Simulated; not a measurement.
# Br on a two-dimensional sheet of SbAs: a probe moved over the surface at fixed height

How does the energy of Br on a two-dimensional sheet of SbAs (2 atoms of substrate and one adsorbate in a 1 × 1 cell) change over two coordinates at once? A grid of runs gives the map.

Computed with an electronic-structure code (DFT PBE+D3(BJ), scalar-relativistic, plane waves, PAW, unless a step's input says otherwise).

6 further runs of the same task are left out: 6 set aside as unsound or not needed.

## Step 1: The starting structure

Symmetry: R3m, No. 160, trigonal system. Conventional cell: a = 4.059 Å, b = 4.059 Å, c = 10.513 Å, α = 90.00°, β = 90.00°, γ = 120.00°. Around Sb (site symmetry 3m) lie 6 As at 2.74 to 3.14 Å. Around As (site symmetry 3m) lie 6 Sb at 2.74 to 3.14 Å.

Coordinates:

```cif
data_structure
_symmetry_space_group_name_H-M 'R3m:H'
_symmetry_Int_Tables_number 160
_cell_length_a 4.0591
_cell_length_b 4.0591
_cell_length_c 10.5133
_cell_angle_alpha 90.000
_cell_angle_beta 90.000
_cell_angle_gamma 120.000
_cell_volume 150.02
loop_
_atom_site_label
_atom_site_type_symbol
_atom_site_symmetry_multiplicity
_atom_site_Wyckoff_symbol
_atom_site_fract_x
_atom_site_fract_y
_atom_site_fract_z
_atom_site_occupancy
Sb1 Sb 3 a 0.66667 0.33333 0.09931 1
As1 As 3 a 0.00000 0.00000 0.23403 1
```

It goes back to an entry of the Materials Project.

It is the result of an earlier relaxation at this level (volume 25.00 Å³/atom; gap on the mesh: none (metal)).

## Step 2: Setting up the map

Atoms count from 1 in the order of the input.

Br is moved over the surface cell at a fixed height above a rigid substrate; the origin of the map has the adsorbate above As2; the height is held at 3.00 Å.

The axes are (1) position of Br3 along the first surface vector, from above As2: 6 values from 0.000 to 0.833, periodic; (2) position of Br3 along the second surface vector, from above As2: 6 values from 0.000 to 0.833, periodic.

Nothing else is relaxed. Points are written as (first, second).

The two vectors of the plane (Å): (3.824, 0.000, 0.000); (-1.912, 3.311, 0.000).

Of the runs on the grid, 8 are shown in the steps below; the others differ only in the two coordinates.

## Step 3: The run at (0/6, 0/6) of the map's two axes

The cell repeats along c, and a dipole correction in the vacuum removes the field between the copies.

input.yaml

```yaml
crystal:
  lattice:
    - [3.8235949787, 0.0, 0.0]
    - [-1.9117974893, 3.3113303854, 0.0]
    - [0.0, 0.0, 18.5195066087]
  atoms:
    - { symbol: Sb, position: [0.3333333333, 0.6666666667, 0.2159884755] }
    - { symbol: As, position: [0.6666666667, 0.3333333333, 0.2980374545] }
    - { symbol: Br, position: [0.6666666667, 0.3333333333, 0.4600288112], spin: 1.0 }
basis:
  ecutwfc: 420
kpoints:
  mp_grid: { grid: [9, 9, 1] }
hamiltonian:
  xc: pbe
  dispersion: d3bj
scf:
  occupations: { method: gaussian, width: 0.05 }
output:
  forces: true
  eigenvalues: true
  populations: true
magnetization:
  spin_polarized: true
efield:
  axis: 3
  dipole_correction: true
  ramp_width: 0.04
```

The run is started by

```
> dft run input.yaml --threads 1 --pin off --max-ram 3072MiB --backend cpu --events-out ev --progress --plain --runs-dir out
```

Output, shortened:

```text
Warning: RAYON_NUM_THREADS=1 ignored (pool sized by the plan → 1); use --threads N
[...]
Pseudopotentials: kind: paw
Pseudopotential: Sb, paw, valence charge 15, recommended cutoff 420 eV (normal), Sb.paw
Pseudopotential: As, paw, valence charge 15, recommended cutoff 420 eV (normal), As.paw
Pseudopotential: Br, paw, valence charge 7, recommended cutoff 420 eV (normal), Br.paw
Functional definition: PBE
[...]
Crystal: 3 atoms, lattice volume = 234.479 Å³
Basis set: ecut = 420 eV, 4621 PW (Γ), exchange–correlation on 54×54×250 points (8 copies of the dense FFT grid, shifted against one another)
Bands: 23, of which v1, the nominal top of the filled ones, is band 19 counted from 1 (18 counted from 0)
Symmetry: 6 space group operations
k-points: 12 of 81 (time reversal used)
[...]
Starting moments: Σ|m| = 1 μB on 1 of 3 sites
[...]
SCF iter   1: F=—  HF=-14124.506330 eV  |F-HF|=—  |Δ(HF+E_count)|=         —  Δρ=1.61e-2 (↑6.11e-3 ↓1.61e-2)  dr2=7.90e0  dr2_m=1.53e-1  M=0.156 μB ∫|m|=0.200 μB  β_m=0.30  ethr=3.10e-3  p=0.000 e·Å  D=2.51e-7 V/Å  ΔV_dip=-0.00 eV  dr2_dipole=3.52e0  V_vac-E_F(+/−)=6.08/6.08 eV  ⟨swp⟩=8.3 [...]
spin=Collinear: Resta preconditioning applied to the charge; magnetization (m = ρ↑ − ρ↓) channel mixes plain (no charge-response kernel on spin).
[...]
this state was not tested for a lower state beside it, because the mixer in use, unlike msr1, does not test its closes by its own steps (another_mixer; see scf.mixing.algorithm and scf.lower_state_search)
SCF converged after 19 iterations
Magnetization: 0.5158 μB (18.7579 up, 18.2421 down)
Absolute magnetization: 0.5258 μB (∫|ρ↑−ρ↓|, with the PAW one-centre terms)
Spin contamination: 0.0029 ħ² per cell (⟨S²⟩ above its minimum at these occupations)
Per-site moments (μB) at R_I (Å): [(0.019252495320027947, 1.1054840838559024), (0.01880300446012034, 1.1054840838559024), (0.38196781722507855, 1.2375000003951457)]
Free energy (F): -14123.803266 eV
[...]
E sigma→0 (E₀):  -14123.801156 eV
Entropy (-TS):   -0.004221 eV (-1.407 meV/atom)
Fermi energy:    -1.186646 eV
Dipole field:    D = -0.147431 V/Å  (p = -0.191043 e·Å, saw-weighted, corrected)
Work function:   Φ+ = 6.9217 eV   Φ− = 4.1913 eV
Levels:          The Fermi level and band energies are counted from a zero that moves with the ramp; work functions are not
[...]
--- Forces (eV/Å), atoms counted from 1 ---
  atom   1  Sb     0.00000000     0.00000000     0.04083390
  atom   2  As     0.00000000     0.00000000     0.70668914
  atom   3  Br    -0.00000000    -0.00000000    -0.74752633
[...]
--- Band table (eV; the first three rows and the last of 24) ---
[... band rows left out ...]
[...]
--- Löwdin populations: 3 sites ---
  site symbol       q [e]    m [muB]
     0     Sb     14.7765     0.0410
     1     As     14.9959     0.0225
     2     Br      7.1239     0.4517
  spilling = 0.002803 (of n_electrons = 37.000000)
```

Wall time 44 s (1 thread of Arm Neoverse N1, shared host); peak memory 0.46 GiB.

Read from this run: work function 6.92 eV (top face), 4.19 eV (bottom face); dipole along +c -0.191 e·Å per cell.

## Step 4: The run at (0/6, 2/6) of the map's two axes

Edit input.yaml of step 3 so:

```diff
@@ -8,3 +8,3 @@
     - { symbol: As, position: [0.6666666667, 0.3333333333, 0.2980374545] }
-    - { symbol: Br, position: [0.6666666667, 0.3333333333, 0.4600288112], spin: 1.0 }
+    - { symbol: Br, position: [0.6666666667, 0.6666666667, 0.4600288112], spin: 1.0 }
 basis:
```

The run is started by

```
> dft run input.yaml --threads 1 --pin off --max-ram 3072MiB --backend cpu --events-out ev --progress --plain --runs-dir out
```

Output, shortened:

```text
[...]
SCF converged after 15 iterations
Magnetization: 0.5995 μB (18.7998 up, 18.2002 down)
Absolute magnetization: 0.6100 μB (∫|ρ↑−ρ↓|, with the PAW one-centre terms)
Spin contamination: 0.0141 ħ² per cell (⟨S²⟩ above its minimum at these occupations)
Per-site moments (μB) at R_I (Å): [(0.007392628583874683, 1.1054840837822193), (0.009253348093029594, 1.1054840837822193), (0.5211583933642633, 1.3445494896579282)]
Free energy (F): -14123.780685 eV
[...]
E sigma→0 (E₀):  -14123.779006 eV
Entropy (-TS):   -0.003359 eV (-1.120 meV/atom)
Fermi energy:    -1.444027 eV
Dipole field:    D = -0.147382 V/Å  (p = -0.190979 e·Å, saw-weighted, corrected)
Work function:   Φ+ = 7.2187 eV   Φ− = 4.4893 eV
Levels:          The Fermi level and band energies are counted from a zero that moves with the ramp; work functions are not
[...]
--- Forces (eV/Å), atoms counted from 1 ---
  atom   1  Sb     0.06120524    -0.13232205     0.16558152
  atom   2  As    -0.08815490     0.14818952     0.38151666
  atom   3  Br     0.02694893    -0.01586600    -0.54709510
[...]
--- Band table (eV; the first three rows and the last of 82) ---
  k-point 0 ↑: bands = ["-36.8530", "-36.8484", "-36.8442", "-36.8175", "-36.8143", "-30.1406", "-30.1396", "-30.0970", "-30.0923", "-30.0858", "-14.9962", "-14.1275", "-8.4861", "-3.3655", "-1.6911", "-1.6796", "-1.6309", "-1.4924", "-1.3759", "0.4463", "1.7166", "1.7205", "2.7654"]
[...]
--- Löwdin populations: 3 sites ---
  site symbol       q [e]    m [muB]
     0     Sb     14.7703     0.0149
     1     As     15.0054     0.0088
     2     Br      7.1239     0.5764
  spilling = 0.002716 (of n_electrons = 37.000000)
```

Wall time 2 min (1 thread of Arm Neoverse N1, shared host); peak memory 0.65 GiB.

This gives work function 7.22 eV (top face), 4.49 eV (bottom face); dipole along +c -0.191 e·Å per cell.

## Step 5: Point (2/6, 4/6) of the map's two axes

Edit input.yaml of step 4 so:

```diff
@@ -8,3 +8,3 @@
     - { symbol: As, position: [0.6666666667, 0.3333333333, 0.2980374545] }
-    - { symbol: Br, position: [0.6666666667, 0.6666666667, 0.4600288112], spin: 1.0 }
+    - { symbol: Br, position: [1.0, 1.0, 0.4600288112], spin: 1.0 }
 basis:
```

The run is started by

```
> dft run input.yaml --threads 1 --pin off --max-ram 3072MiB --backend cpu --events-out ev --progress --plain --runs-dir out
```

Output, shortened:

```text
Warning: RAYON_NUM_THREADS=1 ignored (pool sized by the plan → 1); use --threads N
[...]
[... 5 set-up lines as earlier in the session ...]
[...]
Crystal: 3 atoms, lattice volume = 234.479 Å³
Basis set: ecut = 420 eV, 4621 PW (Γ), exchange–correlation on 54×54×250 points (8 copies of the dense FFT grid, shifted against one another)
Bands: 23, of which v1, the nominal top of the filled ones, is band 19 counted from 1 (18 counted from 0)
[... 1 set-up line as earlier in the session ...]
k-points: 12 of 81 (time reversal used)
[...]
Starting moments: Σ|m| = 1 μB on 1 of 3 sites
[...]
Per-site moments (μB) at R_I (Å): [(0.011291477089257488, 1.1054840838559024), (0.014662102464859902, 1.1054840838559024), (0.6542864797432134, 1.536433365991984)]
Free energy (F): -14123.771168 eV
[...]
E sigma→0 (E₀):  -14123.769028 eV
Entropy (-TS):   -0.004280 eV (-1.427 meV/atom)
Fermi energy:    -1.559027 eV
Dipole field:    D = -0.144141 V/Å  (p = -0.186780 e·Å, saw-weighted, corrected)
Work function:   Φ+ = 7.3139 eV   Φ− = 4.6445 eV
Levels:          The Fermi level and band energies are counted from a zero that moves with the ramp; work functions are not
[...]
--- Forces (eV/Å), atoms counted from 1 ---
  atom   1  Sb     0.00000000     0.00000000     0.21575492
  atom   2  As     0.00000000     0.00000000     0.27281824
  atom   3  Br    -0.00000000    -0.00000000    -0.48857422
[...]
--- Band table (eV; the first three rows and the last of 24) ---
[... band rows left out ...]
[...]
--- Löwdin populations: 3 sites ---
  site symbol       q [e]    m [muB]
     0     Sb     14.7684     0.0267
     1     As     15.0097     0.0161
     2     Br      7.1229     0.6789
  spilling = 0.002676 (of n_electrons = 37.000000)
```

Run time: 55 s. Hardware: 1 thread of Arm Neoverse N1, shared host; peak memory 0.47 GiB.

This gives work function 7.31 eV (top face), 4.64 eV (bottom face); dipole along +c -0.187 e·Å per cell.

## Step 6: The run at (4/6, 2/6) of the map's two axes

Edit input.yaml of step 5 so:

```diff
@@ -8,3 +8,3 @@
     - { symbol: As, position: [0.6666666667, 0.3333333333, 0.2980374545] }
-    - { symbol: Br, position: [1.0, 1.0, 0.4600288112], spin: 1.0 }
+    - { symbol: Br, position: [1.3333333333, 0.6666666667, 0.4600288112], spin: 1.0 }
 basis:
```

The run is started by

```
> dft run input.yaml --threads 1 --pin off --max-ram 3072MiB --backend cpu --events-out ev --progress --plain --runs-dir out
```

Output, shortened:

```text
Warning: RAYON_NUM_THREADS=1 ignored (pool sized by the plan → 1); use --threads N
[...]
[... 5 set-up lines as earlier in the session ...]
[...]
Crystal: 3 atoms, lattice volume = 234.479 Å³
Basis set: ecut = 420 eV, 4621 PW (Γ), exchange–correlation on 54×54×250 points (8 copies of the dense FFT grid, shifted against one another)
Bands: 23, of which v1, the nominal top of the filled ones, is band 19 counted from 1 (18 counted from 0)
[... 1 set-up line as earlier in the session ...]
k-points: 12 of 81 (time reversal used)
[...]
Starting moments: Σ|m| = 1 μB on 1 of 3 sites
[...]
Per-site moments (μB) at R_I (Å): [(0.008851263529343243, 1.1054840838559024), (0.009769820055355236, 1.1054840838559024), (0.6584019795653677, 1.536433365991984)]
Free energy (F): -14123.750943 eV
[...]
E sigma→0 (E₀):  -14123.749008 eV
Entropy (-TS):   -0.003871 eV (-1.290 meV/atom)
Fermi energy:    -1.577302 eV
Dipole field:    D = -0.144588 V/Å  (p = -0.187359 e·Å, saw-weighted, corrected)
Work function:   Φ+ = 7.3487 eV   Φ− = 4.6710 eV
Levels:          The Fermi level and band energies are counted from a zero that moves with the ramp; work functions are not
[...]
--- Forces (eV/Å), atoms counted from 1 ---
  atom   1  Sb     0.00000000     0.00000000     0.13069013
  atom   2  As     0.00000000     0.00000000     0.27997183
  atom   3  Br    -0.00000000    -0.00000000    -0.41066587
[...]
--- Band table (eV; the first three rows and the last of 24) ---
[... band rows left out ...]
[...]
--- Löwdin populations: 3 sites ---
  site symbol       q [e]    m [muB]
     0     Sb     14.7620     0.0211
     1     As     15.0150     0.0092
     2     Br      7.1226     0.6834
  spilling = 0.002712 (of n_electrons = 37.000000)
```

Run time: 40 s. Hardware: 1 thread of Arm Neoverse N1, shared host; peak memory 0.47 GiB.

Read from this run: work function 7.35 eV (top face), 4.67 eV (bottom face); dipole along +c -0.187 e·Å per cell.

## Step 7: The run at (0/6, 1/6) of the map's two axes

Edit input.yaml of step 6 so:

```diff
@@ -8,3 +8,3 @@
     - { symbol: As, position: [0.6666666667, 0.3333333333, 0.2980374545] }
-    - { symbol: Br, position: [1.3333333333, 0.6666666667, 0.4600288112], spin: 1.0 }
+    - { symbol: Br, position: [0.6666666667, 0.5, 0.4600288112], spin: 1.0 }
 basis:
```

The run is started by

```
> dft run input.yaml --threads 1 --pin off --max-ram 3072MiB --backend cpu --events-out ev --progress --plain --runs-dir out
```

Output, shortened:

```text
Warning: RAYON_NUM_THREADS=1 ignored (pool sized by the plan → 1); use --threads N
[...]
[... 5 set-up lines as earlier in the session ...]
[...]
Crystal: 3 atoms, lattice volume = 234.479 Å³
Basis set: ecut = 420 eV, 4621 PW (Γ), exchange–correlation on 54×54×250 points (8 copies of the dense FFT grid, shifted against one another)
Bands: 23, of which v1, the nominal top of the filled ones, is band 19 counted from 1 (18 counted from 0)
Symmetry: 1 space group operations
k-points: 41 of 81 (time reversal used)
[...]
Starting moments: Σ|m| = 1 μB on 1 of 3 sites
[...]
Per-site moments (μB) at R_I (Å): [(0.016712641285888088, 1.1054840837822193), (0.019056559530259257, 1.1054840837822193), (0.4261201059982604, 1.265111860970538)]
Free energy (F): -14123.796569 eV
[...]
E sigma→0 (E₀):  -14123.794460 eV
Entropy (-TS):   -0.004217 eV (-1.406 meV/atom)
Fermi energy:    -1.268645 eV
Dipole field:    D = -0.148229 V/Å  (p = -0.192077 e·Å, saw-weighted, corrected)
Work function:   Φ+ = 7.0261 eV   Φ− = 4.2810 eV
Levels:          The Fermi level and band energies are counted from a zero that moves with the ramp; work functions are not
[...]
--- Forces (eV/Å), atoms counted from 1 ---
  atom   1  Sb     0.06804380    -0.12306066     0.09391801
  atom   2  As    -0.08668532     0.13628025     0.58084253
  atom   3  Br     0.01864208    -0.01321926    -0.67476198
[...]
--- Band table (eV; the first three rows and the last of 82) ---
[... band rows left out ...]
[...]
--- Löwdin populations: 3 sites ---
  site symbol       q [e]    m [muB]
     0     Sb     14.7749     0.0353
     1     As     14.9983     0.0230
     2     Br      7.1242     0.4943
  spilling = 0.002770 (of n_electrons = 37.000000)
```

It took 2.5 min on 1 thread of Arm Neoverse N1, shared host; peak memory 0.65 GiB.

This gives work function 7.03 eV (top face), 4.28 eV (bottom face); dipole along +c -0.192 e·Å per cell.

## Step 8: The run at (0/6, 3/6) of the map's two axes

Edit input.yaml of step 7 so:

```diff
@@ -8,3 +8,3 @@
     - { symbol: As, position: [0.6666666667, 0.3333333333, 0.2980374545] }
-    - { symbol: Br, position: [0.6666666667, 0.5, 0.4600288112], spin: 1.0 }
+    - { symbol: Br, position: [0.6666666667, 0.8333333333, 0.4600288112], spin: 1.0 }
 basis:
```

The run is started by

```
> dft run input.yaml --threads 1 --pin off --max-ram 3072MiB --backend cpu --events-out ev --progress --plain --runs-dir out
```

Output, shortened:

```text
[...]
SCF converged after 15 iterations
Magnetization: 0.7003 μB (18.8501 up, 18.1499 down)
Absolute magnetization: 0.7115 μB (∫|ρ↑−ρ↓|, with the PAW one-centre terms)
Spin contamination: 0.0135 ħ² per cell (⟨S²⟩ above its minimum at these occupations)
Per-site moments (μB) at R_I (Å): [(0.012081328966047177, 1.1054840837822193), (0.015749846319942036, 1.1054840837822193), (0.6193548545046367, 1.4674202461607209)]
Free energy (F): -14123.769657 eV
[...]
E sigma→0 (E₀):  -14123.767889 eV
Entropy (-TS):   -0.003537 eV (-1.179 meV/atom)
Fermi energy:    -1.526494 eV
Dipole field:    D = -0.145096 V/Å  (p = -0.188017 e·Å, saw-weighted, corrected)
Work function:   Φ+ = 7.2911 eV   Φ− = 4.6040 eV
Levels:          The Fermi level and band energies are counted from a zero that moves with the ramp; work functions are not
[...]
--- Forces (eV/Å), atoms counted from 1 ---
  atom   1  Sb    -0.02175357    -0.01255943     0.17248504
  atom   2  As     0.00840220     0.00485101     0.31093767
  atom   3  Br     0.01335067     0.00770801    -0.48342780
[...]
--- Band table (eV; the first three rows and the last of 50) ---
  k-point 0 ↑: bands = ["-36.8290", "-36.8269", "-36.8247", "-36.8032", "-36.8026", "-30.1342", "-30.1330", "-30.0838", "-30.0832", "-30.0729", "-15.0746", "-14.1248", "-8.4676", "-3.2966", "-1.8049", "-1.6880", "-1.6349", "-1.5792", "-1.4774", "0.4407", "1.7239", "1.7296", "2.7722"]
[...]
--- Löwdin populations: 3 sites ---
  site symbol       q [e]    m [muB]
     0     Sb     14.7671     0.0280
     1     As     15.0101     0.0184
     2     Br      7.1229     0.6541
  spilling = 0.002698 (of n_electrons = 37.000000)
```

Wall time 77 s (1 thread of Arm Neoverse N1, shared host); peak memory 0.55 GiB.

Read from this run: work function 7.29 eV (top face), 4.60 eV (bottom face); dipole along +c -0.188 e·Å per cell.

## Step 9: Changed: mp_grid.grid [4, 4, 1], scf.algorithm direct_min

Edit input.yaml of step 8 so:

```diff
@@ -12,3 +12,3 @@
 kpoints:
-  mp_grid: { grid: [9, 9, 1] }
+  mp_grid: { grid: [4, 4, 1] }
 hamiltonian:
@@ -18,2 +18,3 @@
   occupations: { method: gaussian, width: 0.05 }
+  algorithm: direct_min
 output:
@@ -21,3 +22,2 @@
   eigenvalues: true
-  populations: true
 magnetization:
```

The run is started by

```
> dft run input.yaml --threads 1 --pin off --max-ram 3072MiB --backend cpu --events-out ev --progress --plain --runs-dir out
```

Output, shortened:

```text
Warning: RAYON_NUM_THREADS=1 ignored (pool sized by the plan → 1); use --threads N
[...]
[... 5 set-up lines as earlier in the session ...]
[...]
Crystal: 3 atoms, lattice volume = 234.479 Å³
Basis set: ecut = 420 eV, 4621 PW (Γ), exchange–correlation on 54×54×250 points (8 copies of the dense FFT grid, shifted against one another)
Bands: 23, of which v1, the nominal top of the filled ones, is band 19 counted from 1 (18 counted from 0)
Symmetry: 2 space group operations
k-points: 7 of 16 (time reversal used)
[...]
Starting moments: Σ|m| = 1 μB on 1 of 3 sites
[...]
Magnetization: 0.8869 μB (18.9435 up, 18.0565 down)
Absolute magnetization: 0.9253 μB (∫|ρ↑−ρ↓|, with the PAW one-centre terms)
Spin contamination: 0.0309 ħ² per cell (⟨S²⟩ above its minimum at these occupations)
Per-site moments (μB) at R_I (Å): [(0.034669833794738265, 1.1054840837822193), (0.03891610720972732, 1.1054840837822193), (0.7034773905055495, 1.4674202461607209)]
Free energy (F): -14123.641095 eV
[...]
E sigma→0 (E₀):  -14123.638207 eV
Entropy (-TS):   -0.005775 eV (-1.925 meV/atom)
Fermi energy:    -1.553278 eV
Dipole field:    D = -0.137805 V/Å  (p = -0.178569 e·Å, saw-weighted, corrected)
Work function:   Φ+ = 7.2717 eV   Φ− = 4.7196 eV
Levels:          The Fermi level and band energies are counted from a zero that moves with the ramp; work functions are not
[...]
--- Forces (eV/Å), atoms counted from 1 ---
  atom   1  Sb    -0.05530232    -0.03192881    -0.00105321
  atom   2  As     0.04105979     0.02370588     0.40196163
  atom   3  Br     0.01424346     0.00822346    -0.40090827
[...]
--- Band table (eV; the first three rows and the last of 14) ---
[... band rows left out ...]
[...]
```

Run time: 90 s. Hardware: 1 thread of Arm Neoverse N1, shared host; peak memory 0.48 GiB.

```csv
run,ending,energy change,gap (eV),abs. moment (μB),force (eV/Å),cycles,time
step 8,converged,0,0.00,0.71,0.48,15,77 s
variant,converged,+42.9 meV/atom,0.00,0.93,0.40,15,90 s
```

Changing the k-point mesh and solver moves the energy by +42.9 meV/atom, and the absolute moment goes from 0.71 to 0.93 μB and the largest force goes from 0.48 to 0.40 eV/Å. The energy is not variational in the mesh, so the sign tells nothing. Of the settings changed, the mesh is the one that moves energies this far. These settings are too coarse to quote as the system's properties.

(Part 1 of 2 ends here.)
